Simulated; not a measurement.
# Mn3Sn: a series of runs, part 3 of 3

Runs on Mn3Sn, each read by itself: gap and moments.

DFT at more than one level, as each input shows.

**4. Relax cell and atoms**

input.yaml

```yaml
crystal:
  lattice:
    - [5.67, 0.0, 0.0]
    - [-2.835, 4.9103640395, 0.0]
    - [0.0, 0.0, 4.53]
  atoms:
    - { symbol: Mn, position: [0.833, 0.666, 0.25], spin: 3.47 }
    - { symbol: Mn, position: [0.167, 0.833, 0.75], spin: 3.47 }
    - { symbol: Mn, position: [0.334, 0.167, 0.25], spin: 3.47 }
    - { symbol: Mn, position: [0.167, 0.334, 0.75], spin: 3.47 }
    - { symbol: Mn, position: [0.833, 0.167, 0.25], spin: 3.47 }
    - { symbol: Mn, position: [0.666, 0.833, 0.75], spin: 3.47 }
    - { symbol: Sn, position: [0.3333333333, 0.6666666667, 0.25], spin: -0.14 }
    - { symbol: Sn, position: [0.6666666667, 0.3333333333, 0.75], spin: -0.14 }
basis:
  ecutwfc: 420
kpoints:
  mp_grid: { grid: [6, 6, 8] }
hamiltonian:
  xc: pbe
scf:
  occupations: { method: gaussian, width: 0.1 }
output:
  forces: true
  stress: true
  eigenvalues: true
  populations: true
magnetization:
  spin_polarized: true
relax:
  adjacent_minimum: "off"
  f_tol: 0.005
  max_steps: 80
  cell: { stress_tol: 0.05 }
```

The run is started by

```sh
dft run input.yaml --threads 2 --pin off --max-ram 5120MiB --backend cpu --events-out ev --progress --plain --runs-dir out
```

Standard output (excerpt; [...] marks lines left out):

```text
Warning: RAYON_NUM_THREADS=2 ignored (pool sized by the plan → 2); use --threads N
[...]
Pseudopotentials: kind: paw
Pseudopotential: Mn, paw, valence charge 15, recommended cutoff 420 eV (normal), Mn.paw
Pseudopotential: Sn, paw, valence charge 14, recommended cutoff 420 eV (normal), Sn.paw
Functional definition: PBE
[...]
Crystal: 8 atoms, lattice volume = 126.123 Å³
Basis set: ecut = 420 eV, 2451 PW (Γ), exchange–correlation on 80×80×64 points (8 copies of the dense FFT grid, shifted against one another)
[...]
WARN: an SCF from ferrimagnetic starting moments (-3.47, 3.47, 3.47, -3.47, 3.47, 3.47, -0.14, -0.14 Bohr magnetons, atom by atom) was not made, by what the run has read of turns of its moments that order reads lower: the deck asks for what bars it, or types moments that do [...]
    - { symbol: Mn, position: [0.6788212939996674, 0.8394106469998338, 0.7499999999999999] }
    - { symbol: Sn, position: [0.33333333333333337, 0.6666666666666669, 0.25] }
    - { symbol: Sn, position: [0.6666666666666667, 0.33333333333333337, 0.7499999999999999] }
--- Löwdin populations: 8 sites ---
  site symbol       q [e]    m [muB]
     0     Mn     14.6070     3.0863
     1     Mn     14.6070     3.0863
     2     Mn     14.6070     3.0863
     3     Mn     14.6070     3.0863
     4     Mn     14.6070     3.0863
     5     Mn     14.6070     3.0863
     6     Sn     14.6586    -0.3434
     7     Sn     14.6586    -0.3434
  spilling = 0.008823 (of n_electrons = 118.000000)
```

Caution: the run may have ended on a state that is not the lowest.

Run time: 3.6 min. Hardware: 2 threads of Arm Neoverse V1, shared host; peak memory 0.86 GiB.

**5. The runs at a glance**

This closing draws on all 3 parts.

| step | level | volume (Å³/atom) | pressure (GPa) | gap on the mesh (eV) | largest spin moment (μB) | time |
| --- | --- | --- | --- | --- | --- | --- |
| 2 | r2SCAN, scalar-relativistic | 15.058 | 7.6 | metal | 3.51 | 4.1 min |
| 3 | LDA, scalar-relativistic | 15.058 | -20.1 | metal | 2.25 | 7.2 min |
| 4 | PBE, scalar-relativistic | 15.058 | 0.0 | metal | 2.94 | 3.6 min |

A relaxation can end in another state than it starts from.

Each row holds for the state that its run reached, which need not be the ground state, so the rows aren't joined into a trend here.
